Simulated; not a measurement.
# SiC: a line through an energy map, part 2 of 2

Aim: follow the energy of SiC (P6_3mc, No. 186; 8 atoms in the cell) along one coordinate, normal strain along z, with the other held at normal strain along x = 15 %.

DFT PBEsol, scalar-relativistic, plane waves, PAW.

### Step 5. The run at (15 %, −2.33 %)

The input, input.yaml:

```yaml
crystal:
  lattice:
    - [3.5397771247, 0.0, 0.0]
    - [-1.7698885623, 2.6656842728, 0.0]
    - [0.0, 0.0, 9.8410426652]
  atoms:
    - { symbol: Si, position: [0.6666666667, 0.3333333333, 0.9378278494] }
    - { symbol: Si, position: [0.3333333333, 0.6666666667, 0.4378278494] }
    - { symbol: Si, position: [0.0, 0.0, 0.6878973398] }
    - { symbol: Si, position: [0.0, 0.0, 0.1878973398] }
    - { symbol: C, position: [0.6666666667, 0.3333333333, 0.7498191768] }
    - { symbol: C, position: [0.3333333333, 0.6666666667, 0.2498191768] }
    - { symbol: C, position: [0.0, 0.0, 0.500454634] }
    - { symbol: C, position: [0.0, 0.0, 0.000454634] }
basis:
  ecutwfc: 520.0
kpoints:
  mp_grid: { grid: [12, 12, 4] }
hamiltonian:
  xc: pbesol
  pseudopotentials: { kind: paw, paw: { folder: soft_1 } }
scf:
  occupations: { method: gaussian, width: 0.05 }
output:
  forces: true
  stress: true
  eigenvalues: true
  write_density: true
  write_potential: true
  elf: true
  volumetric_format: npy
```

On the command line:

```sh
$ dft run input.yaml --threads 2 --pin off --max-ram 4096MiB --backend cpu --events-out ev --progress --plain --runs-dir out
```

What it wrote:

```text
Warning: <dir> the record states the generating functional pbe (its physics header spells it `PBE`), which answers neither for hamiltonian.xc's functional nor for the pbesol family's — results may be inconsistent (PPs are generated against a specific XC)
Warning: <dir> the record states the generating functional pbe (its physics header spells it `PBE`), which answers neither for hamiltonian.xc's functional nor for the pbesol family's — results may be inconsistent (PPs are generated against a specific XC)
Warning: RAYON_NUM_THREADS=2 ignored (pool sized by the plan → 2); use --threads N
Engine: dft, aarch64-unknown-linux-gnu
Pseudopotentials: kind: paw
Pseudopotential: Si, paw, valence charge 4, recommended cutoff 420 eV (normal), <dir>
Pseudopotential: C, paw, valence charge 4, recommended cutoff 420 eV (normal), <dir>
Functional definition: PBEsol
  exchange = pbesol_x
  correlation = pbesol_c
Crystal: 8 atoms, lattice volume = 92.859 Å³
Basis set: ecut = 520 eV, 2475 PW (Γ), exchange–correlation on 54×48×150 points (8 copies of the dense FFT grid, shifted against one another)
Bands: 24, of which v1, the nominal top of the filled ones, is band 16 counted from 1 (15 counted from 0)
Symmetry: 4 space group operations
Space group: Cmc21 (ITA 36), of the structure as read, at distance tolerance 4.5e-5 Å
k-points: 129 of 576 (time reversal used)
Non-local potential: Si, projectors of the file, l = 0: 2, l = 1: 2, l = 2: 1
Non-local potential: C, projectors of the file, l = 0: 2, l = 1: 2, l = 2: 1
PAW form: soft (Blöchl's): semilocal exchange-correlation on the pseudo side does not see the compensation charge
PAW frozen core: Si, regenerated for the run's functional, and the local potential with it (the file was generated under x = pbe(κ = 0.804, μ = 0.2195149727645171), c = pbe(β = 0.06672455060314922))
PAW frozen core: C, regenerated for the run's functional, and the local potential with it (the file was generated under x = pbe(κ = 0.804, μ = 0.2195149727645171), c = pbe(β = 0.06672455060314922))
PAW one-centre angular grid: Si, 110 points (default); XC on 64 Gauss nodes
PAW one-centre angular grid: C, 110 points (default); XC on 64 Gauss nodes
Initial density: superposition of atomic densities (chi_scale 0.1, normalization cell, long waves kept (reshape's long-wave potential 0.00 eV rms))
Initial wavefunctions: pseudopotential atomic-orbital guess
Functional: x = pbesol(κ = 0.804, μ = 0.12345679012345678), c = pbesol(β = 0.046)
SCF iter   1: F=—  HF=-3477.623710 eV  |F-HF|=—  |Δ(HF+E_count)|=         —  Δρ=1.17e-1  dr2=1.66e1  ethr=3.10e-3  ⟨swp⟩=6.8  Hψ=17908  notcnv=0  defer=3
preconditioner: auto → Resta (q_TF=auto, 2.284 Å⁻¹)  ε∞=4.6  [insulator: Δε(μ)=2.375 eV  Ē_g=11.561 eV  σ=0.050 eV  W_gap=1.00  n_scr=18 (ndim 8)  ℏωp=21.8 eV  f_vac=0.000  D(μ)=0.00/eV (n_scr^D=0)  ε∞_Penn≈4.6]
SCF iter   2: F=—  HF=-3472.943168 eV  |F-HF|=—  |Δ(HF+E_count)|=    4.68e0  Δρ=4.05e-2  dr2=1.32e0  ethr=3.10e-3  ⟨swp⟩=3.3  Hψ=7577  notcnv=0  defer=371
SCF iter   3: F=—  HF=-3472.609372 eV  |F-HF|=—  |Δ(HF+E_count)|=   3.34e-1  Δρ=1.70e-2  dr2=1.91e-1  ethr=3.10e-3  ⟨swp⟩=3.0  Hψ=5317  notcnv=0  defer=371
SCF iter   4: F=—  HF=-3472.570587 eV  |F-HF|=—  |Δ(HF+E_count)|=   3.88e-2  Δρ=1.45e-3  dr2=1.70e-3  ethr=5.96e-4  ⟨swp⟩=3.0  Hψ=5242  notcnv=0  defer=371
SCF iter   5: F=—  HF=-3472.571462 eV  |F-HF|=—  |Δ(HF+E_count)|=   8.76e-4  Δρ=2.51e-4  dr2=7.14e-5  ethr=5.33e-6  ⟨swp⟩=2.5  Hψ=4738  notcnv=0  defer=371
SCF iter   6: F=—  HF=-3472.571494 eV  |F-HF|=—  |Δ(HF+E_count)|=   3.12e-5  Δρ=1.19e-4  dr2=1.59e-5  ethr=2.23e-7  ⟨swp⟩=2.1  Hψ=4783  notcnv=0  defer=371
SCF iter   7: F=—  HF=-3472.571491 eV  |F-HF|=—  |Δ(HF+E_count)|=   2.54e-6  Δρ=2.97e-5  dr2=9.58e-7  ethr=4.98e-8  ⟨swp⟩=2.0  Hψ=4484  notcnv=0  defer=371
SCF iter   8: F=-3472.571491 eV  HF=-3472.571491 eV  |F-HF|=3.69e-9  |Δ(HF+E_count)|=   4.17e-8  Δρ=5.97e-6  dr2=4.07e-8  ethr=3.13e-10  ⟨swp⟩=18.0  Hψ=27293  notcnv=0
SCF 1 converged in 8 iterations: F = -3472.571491 eV  dr2 = 4.07e-8
SCF converged after 8 iterations
Free energy (F): -3472.571491 eV
Harris-Foulkes:  -3472.571491 eV  (|F-HF|=3.69e-9)
Internal energy: -3472.571491 eV  (E = F + TS)
E sigma→0 (E₀):  -3472.571491 eV
Fermi energy:    8.396913 eV
--- Per-component energies (eV) ---
  E_band       = 77.645782
  E_kinetic    = 510.334583
  E_local      = -420.164759  (includes V_loc(G=0)·N_el)
  E_nonlocal   = 178.560348
  E_hartree    = 134.519268
  E_xc         = -411.536001
  E_vxc        = -424.121871  (∫ρ·V_xc dr)
  E_paw        = -2373.748096  (= ΣΔE_a)
  E_vpaw       = -36.001283  (= ΣTr[D̂ρ^β])
  E_aug_tail   = 0.000047  (compensation charges beyond the density's cutoff)
  E_ewald      = -1090.747524
  E_core_change = 0.210645  (= ΣΔE_core)
  E_smearing   = -0.000000  (= −TS)
  E_closure    = 0.000000  (closes the sum)
  Σ components = -3472.571491   (vs F -3472.571491, Δ=0.00e0)
--- Forces (eV/Å), atoms counted from 1 ---
  atom   1  Si    -0.00000000    -0.43770638     0.54660011
  atom   2  Si     0.00000000     0.43770638     0.54660011
  atom   3  Si     0.00000000     0.32565879     0.59028510
  atom   4  Si    -0.00000000    -0.32565879     0.59028510
  atom   5  C     -0.00000000    -0.76798090    -0.63594532
  atom   6  C      0.00000000     0.76798090    -0.63594532
  atom   7  C     -0.00000000    -0.31612855    -0.50091836
  atom   8  C      0.00000000     0.31612855    -0.50091836
  max |Σ_I F_I| component: 4.31e-5 eV/Å
--- Stress (GPa, compression-positive) ---
      -49.117307       0.000000      -0.000000
        0.000000      -8.144157       0.000000
       -0.000000       0.000000       8.280714
  P = ⅓ Tr σ = -16.3269 GPa (-163.269 kbar)
--- Band table (eV; the first three rows and the last of 129) ---
  k-point 0: bands = ["-6.5807", "-5.3553", "-5.2797", "-2.7004", "0.1309", "4.3843", "4.4124", "6.2519", "6.6838", "6.8360", "7.0272", "7.1669", "7.3820", "7.8340", "8.1909", "8.1942", "10.5131", "11.0624", "12.0291", "12.0509", "12.9721", "12.9909", "14.2089", "14.5663"]
  k-point 1: bands = ["-6.5002", "-5.8639", "-4.6381", "-3.0963", "0.6399", "3.0414", "5.6966", "6.2981", "6.6412", "6.7460", "6.9755", "7.2518", "7.5638", "7.7519", "7.8929", "8.1082", "10.5797", "10.9610", "12.1145", "12.1254", "13.0406", "13.0414", "14.1443", "14.4082"]
  k-point 2: bands = ["-6.2600", "-6.2600", "-3.8630", "-3.8630", "1.7386", "1.7386", "6.4327", "6.4327", "6.6556", "6.6556", "7.0818", "7.0818", "7.5358", "7.5358", "7.8999", "7.8999", "10.7548", "10.7548", "12.1980", "12.1980", "13.1088", "13.1088", "14.1597", "14.1597"]
  k-point 128: bands = ["-4.1444", "-4.1444", "-2.3869", "-2.3869", "1.0350", "1.0350", "2.2064", "2.2064", "3.6605", "3.6605", "4.0832", "4.0832", "5.2739", "5.2739", "6.7875", "6.7875", "12.1905", "12.1905", "14.2180", "14.2180", "14.8794", "14.8794", "15.7988", "15.7988"]
```

Wall time 45 s (2 threads of Arm Neoverse N1, shared host); peak memory 0.57 GiB.

The maps below are laid out on this run's own conventional cell (a, b, c = 3.540, 5.331, 9.841 Å).

Density in a lattice plane of the grid's cell (edges 5.33 and 9.84 Å, at 0.000 of the third edge), which holds Si and C.

Ten even steps from '0' (0.04 e/Å³) to '9' (1.71 e/Å³):
```
97311000000026
53100000000013
11100000111121
00100001477531
11100002799742
00000001598411
00000001344210
11000001111111
75200001101346
88310001111369
96200000001137
53100000000013
11211110000011
01357741000010
12479972000011
01148951000000
00124431000000
11111111000001
76431011000025
89631111000138
```
Columns run along the first of these edges and rows up along the second, over one cell in 14 and 20 even steps from the bottom left corner. Atoms in the plane (fractional): Si at (0.33, 0.06), Si at (0.67, 0.56), Si at (0.00, 0.31), Si at (0.00, 0.81), C at (0.33, 0.25), C at (0.67, 0.75), C at (0.00, 0.50), C at (0.00, 1.00).

ELF in the same plane.

Ten even steps from ' ' (0.00) to '@' (0.93):
```
##%%%%**==--::..      --##%%
@@@@##--..            ..++@@
====--::    ..--++******++--
++--==--..  --##%%**##@@@@==
::--==::    --##**  ::%%@@**
::::..      ::**%%%%%%%%**==
            ..++%%@@@@**--..
**++==..    ..----==--==++**
**####==..  ::==::====%%@@%%
  ==##==    ..====::==@@@@++
##%%##--      ..::--==**%%%%
@@@@++..            ..--##@@
==--++******++--..    ::--==
++==@@@@##**%%##--  ..--==--
::**@@%%::  **##--    ::==--
::==**%%%%%%%%**::      ..::
  ..--**@@@@%%++..          
****++==--==----..    ..==++
**%%@@%%====::==::  ..==####
  ++@@@@==::====..    ==##==
```
Columns run along the first of these edges and rows up along the second, over one cell in 14 and 20 even steps from the bottom left corner. Atoms in the plane (fractional): Si at (0.33, 0.06), Si at (0.67, 0.56), Si at (0.00, 0.31), Si at (0.00, 0.81), C at (0.33, 0.25), C at (0.67, 0.75), C at (0.00, 0.50), C at (0.00, 1.00).

Both are smooth fields of the valence electrons: close to the nuclei they are not physical.

The highest ELF values outside the cores: 0.94 on the C–Si line, 0.9 Å from C; 0.93 on the Si–C line, 0.9 Å from Si.

That is 286 meV/atom from the zero.

### Step 6. Point (15 %, 0.00 %)

Changes to input.yaml since step 5:

```diff
@@ -4,3 +4,3 @@
     - [-1.7698885623, 2.6656842728, 0.0]
-    - [0.0, 0.0, 9.8410426652]
+    - [0.0, 0.0, 10.0758090153]
   atoms:
@@ -27,5 +27 @@
   eigenvalues: true
-  write_density: true
-  write_potential: true
-  elf: true
-  volumetric_format: npy
```

On the command line:

```sh
$ dft run input.yaml --threads 2 --pin off --max-ram 4096MiB --backend cpu --events-out ev --progress --plain --runs-dir out
```

What it wrote, shortened:

```text
[...]
SCF converged after 8 iterations
Free energy (F): -3472.598163 eV
[...]
E sigma→0 (E₀):  -3472.598163 eV
Fermi energy:    8.196676 eV
[...]
--- Forces (eV/Å), atoms counted from 1 ---
  atom   1  Si    -0.00000000    -0.39737759     0.21160087
  atom   2  Si     0.00000000     0.39737759     0.21160087
  atom   3  Si     0.00000000     0.31765089     0.21117497
  atom   4  Si    -0.00000000    -0.31765089     0.21117497
  atom   5  C     -0.00000000    -0.70513416    -0.26467889
  atom   6  C      0.00000000     0.70513416    -0.26467889
  atom   7  C     -0.00000000    -0.30525322    -0.15807829
  atom   8  C      0.00000000     0.30525322    -0.15807829
[...]
--- Stress (GPa, compression-positive) ---
      -48.679597       0.000000      -0.000000
        0.000000      -8.485873       0.000000
       -0.000000       0.000000      -4.047735
  P = ⅓ Tr σ = -20.4044 GPa (-204.044 kbar)
--- Band table (eV; the first three rows and the last of 129) ---
  k-point 0: bands = ["-6.6665", "-5.5012", "-5.4394", "-3.0482", "-0.0739", "4.0034", "4.0308", "6.1282", "6.5564", "6.6740", "6.8436", "6.9946", "7.2021", "7.5862", "7.9092", "7.9437", "10.3553", "10.8497", "11.6736", "11.7533", "12.7381", "12.7943", "13.9162"]
[...]
```

Wall time 37 s (2 threads of Arm Neoverse N1, shared host); peak memory 0.56 GiB.

Energy on the map's scale: 282 meV/atom.

### Step 7. The run at (15 %, 4.67 %)

Changes to input.yaml since step 6:

```diff
@@ -4,3 +4,3 @@
     - [-1.7698885623, 2.6656842728, 0.0]
-    - [0.0, 0.0, 10.0758090153]
+    - [0.0, 0.0, 10.5463492963]
   atoms:
```

On the command line:

```sh
$ dft run input.yaml --threads 2 --pin off --max-ram 4096MiB --backend cpu --events-out ev --progress --plain --runs-dir out
```

What it wrote, shortened:

```text
Warning: <dir> the record states the generating functional pbe (its physics header spells it `PBE`), which answers neither for hamiltonian.xc's functional nor for the pbesol family's — results may be inconsistent (PPs are generated against a specific XC)
[...]
Warning: RAYON_NUM_THREADS=2 ignored (pool sized by the plan → 2); use --threads N
[...]
Pseudopotentials: kind: paw
Pseudopotential: Si, paw, valence charge 4, recommended cutoff 420 eV (normal), <dir>
Pseudopotential: C, paw, valence charge 4, recommended cutoff 420 eV (normal), <dir>
Functional definition: PBEsol
[...]
Crystal: 8 atoms, lattice volume = 99.515 Å³
Basis set: ecut = 520 eV, 2661 PW (Γ), exchange–correlation on 54×48×160 points (8 copies of the dense FFT grid, shifted against one another)
Bands: 24, of which v1, the nominal top of the filled ones, is band 16 counted from 1 (15 counted from 0)
Symmetry: 4 space group operations
Space group: Cmc21 (ITA 36), of the structure as read, at distance tolerance 4.6e-5 Å
k-points: 129 of 576 (time reversal used)
[...]
SCF iter   9: F=-3472.209793 eV  HF=-3472.209793 eV  |F-HF|=8.83e-10  |Δ(HF+E_count)|=   1.58e-9  Δρ=1.75e-6  dr2=3.99e-9  ethr=3.13e-10  ⟨swp⟩=12.8  Hψ=15842  notcnv=0
[...]
SCF converged after 9 iterations
Free energy (F): -3472.209793 eV
[...]
E sigma→0 (E₀):  -3472.209793 eV
Fermi energy:    7.818143 eV
[...]
--- Forces (eV/Å), atoms counted from 1 ---
  atom   1  Si    -0.00000000    -0.32113605    -0.10750300
  atom   2  Si     0.00000000     0.32113605    -0.10750300
  atom   3  Si     0.00000000     0.29250101    -0.16395347
  atom   4  Si    -0.00000000    -0.29250101    -0.16395347
  atom   5  C     -0.00000000    -0.58995956     0.10618421
  atom   6  C      0.00000000     0.58995956     0.10618421
  atom   7  C     -0.00000000    -0.27631229     0.16527105
  atom   8  C      0.00000000     0.27631229     0.16527105
[...]
--- Stress (GPa, compression-positive) ---
      -47.460149       0.000000       0.000000
        0.000000      -8.950652       0.000000
        0.000000       0.000000     -22.788398
  P = ⅓ Tr σ = -26.3997 GPa (-263.997 kbar)
--- Band table (eV; the first three rows and the last of 129) ---
[... band rows left out ...]
[...]
```

Run time: 38 s. Hardware: 2 threads of Arm Neoverse N1, shared host; peak memory 0.58 GiB.

Energy on the map's scale: 331 meV/atom.

### Step 8. The run at (15 %, 7.00 %)

Changes to input.yaml since step 7:

```diff
@@ -4,3 +4,3 @@
     - [-1.7698885623, 2.6656842728, 0.0]
-    - [0.0, 0.0, 10.5463492963]
+    - [0.0, 0.0, 10.7811156464]
   atoms:
```

On the command line:

```sh
$ dft run input.yaml --threads 2 --pin off --max-ram 4096MiB --backend cpu --events-out ev --progress --plain --runs-dir out
```

What it wrote, shortened:

```text
Warning: <dir> the record states the generating functional pbe (its physics header spells it `PBE`), which answers neither for hamiltonian.xc's functional nor for the pbesol family's — results may be inconsistent (PPs are generated against a specific XC)
[...]
Warning: RAYON_NUM_THREADS=2 ignored (pool sized by the plan → 2); use --threads N
[...]
Pseudopotentials: kind: paw
Pseudopotential: Si, paw, valence charge 4, recommended cutoff 420 eV (normal), <dir>
Pseudopotential: C, paw, valence charge 4, recommended cutoff 420 eV (normal), <dir>
Functional definition: PBEsol
[...]
Crystal: 8 atoms, lattice volume = 101.730 Å³
Basis set: ecut = 520 eV, 2695 PW (Γ), exchange–correlation on 54×48×162 points (8 copies of the dense FFT grid, shifted against one another)
Bands: 24, of which v1, the nominal top of the filled ones, is band 16 counted from 1 (15 counted from 0)
Symmetry: 4 space group operations
Space group: Cmc21 (ITA 36), of the structure as read, at distance tolerance 4.7e-5 Å
k-points: 129 of 576 (time reversal used)
[...]
SCF iter   9: F=-3471.845134 eV  HF=-3471.845134 eV  |F-HF|=1.02e-8  |Δ(HF+E_count)|=   5.78e-8  Δρ=3.56e-6  dr2=1.76e-8  ethr=3.13e-10  ⟨swp⟩=12.8  Hψ=16465  notcnv=0
[...]
SCF converged after 9 iterations
Free energy (F): -3471.845134 eV
[...]
E sigma→0 (E₀):  -3471.845134 eV
Fermi energy:    7.636337 eV
[...]
--- Forces (eV/Å), atoms counted from 1 ---
  atom   1  Si    -0.00000000    -0.28506156    -0.13118696
  atom   2  Si     0.00000000     0.28506156    -0.13118696
  atom   3  Si     0.00000000     0.27632066    -0.20500297
  atom   4  Si    -0.00000000    -0.27632066    -0.20500297
  atom   5  C     -0.00000000    -0.53670505     0.14785746
  atom   6  C      0.00000000     0.53670505     0.14785746
  atom   7  C     -0.00000000    -0.25861060     0.18832702
  atom   8  C      0.00000000     0.25861060     0.18832702
[...]
--- Stress (GPa, compression-positive) ---
      -46.721539       0.000000      -0.000000
        0.000000      -9.094175      -0.000000
       -0.000000      -0.000000     -29.726355
  P = ⅓ Tr σ = -28.5140 GPa (-285.140 kbar)
--- Band table (eV; the first three rows and the last of 129) ---
[... band rows left out ...]
[...]
```

Wall time 39 s (2 threads of Arm Neoverse N1, shared host); peak memory 0.59 GiB.

That is 376 meV/atom from the zero.

### Step 9. The line in numbers

The summary covers parts 1 to 2.

```
normal strain along z (%)  step  energy (meV/atom)  slope (meV/atom per %)  pressure (GPa)  band gap on the k-mesh (eV)  largest force on an atom (eV/Å)
                    −7.00     3                367                   −30.2            −5.3                         0.13                             2.10
                    −4.67     4                313                   −17.1           −11.3                         0.26                             1.44
                    −2.33     5                286                    −6.1           −16.3                         0.40                             1.00
                     0.00     6                282                     3.0           −20.4                         0.51                             0.75
                     2.33     –                298                    10.6           −23.7                         0.60                             0.65
                     4.67     7                331                    16.9           −26.4                         0.69                             0.60
                     7.00     8                376                    22.0           −28.5                         0.77                             0.56
```

Energies count from the relaxed crystal. Rows without a step come from runs not printed here or follow by symmetry. Slopes come from the forces (and the stress, where the cell changes), not from differences of energies.

**Reading.** Of the points computed the energy is lowest at 0.00 %, 282 meV/atom from the zero. Energies and slopes round the minimum, fitted together, put the minimum at −0.816 %, with a curvature of about 3.8 meV/atom per %². Divided by the reference volume, that is a stiffness of about 590 GPa for this pattern of strain, with the ions clamped. The highest point computed, at 7.00 %, lies 94 meV/atom above the lowest. This is one cut through a surface in two coordinates; the map's lowest point lies off it. With the other coordinates free, the energies away from the reference would be the same or lower. 

These are semilocal Kohn-Sham gaps, which aren't the measured quantity. Such gaps usually fall short of the measured ones.
